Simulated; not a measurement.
## MoRh: the effect of functional

Crystal: MoRh.

```
CELL_PARAMETERS angstrom
2.75765 0.00000 0.00000
-1.37883 2.38820 0.00000
0.00000 0.00000 4.37740
ATOMIC_POSITIONS crystal
Rh 0.33333 0.66667 0.00000
Mo 0.00000 0.00000 0.50000
```

The cell comes from a database or a generator and needn't be the stable form of this composition.

The cell isn't the ideal one: volume scaled by 0.96.

Alike in all runs:

| Quantity | Value |
| --- | --- |
| Program | unnamed code |
| Task | single point |
| Potentials or basis | all-electron LAPW, scalar-relativistic |
| Cutoff | 264 eV (chosen from the basis error) |
| Basis error allowed | 0.001 eV/atom |
| k mesh | 11 × 11 × 6 |
| Occupations | fermi-dirac, width 0.05 eV |
| Spin | no spin polarisation |

One run gave: pressure -2.2 GPa. Which functional did it use?
A. r2SCAN
B. LDA
C. PBEsol

C.

| functional | pressure (GPa) |
| --- | --- |
| LDA | -7.6 |
| PBEsol | -2.2 |
| r2SCAN | 2.4 |

Wall-clock times with 2 atoms in the input: r2SCAN single point, 82 s; PBEsol single point, 83 s; LDA single point, 91 s. They ran on one thread of Intel Xeon at 2.5 GHz (Skylake/Cascade Lake). Each time covers all that its run computed. The hosts were shared, and the program was a development build.
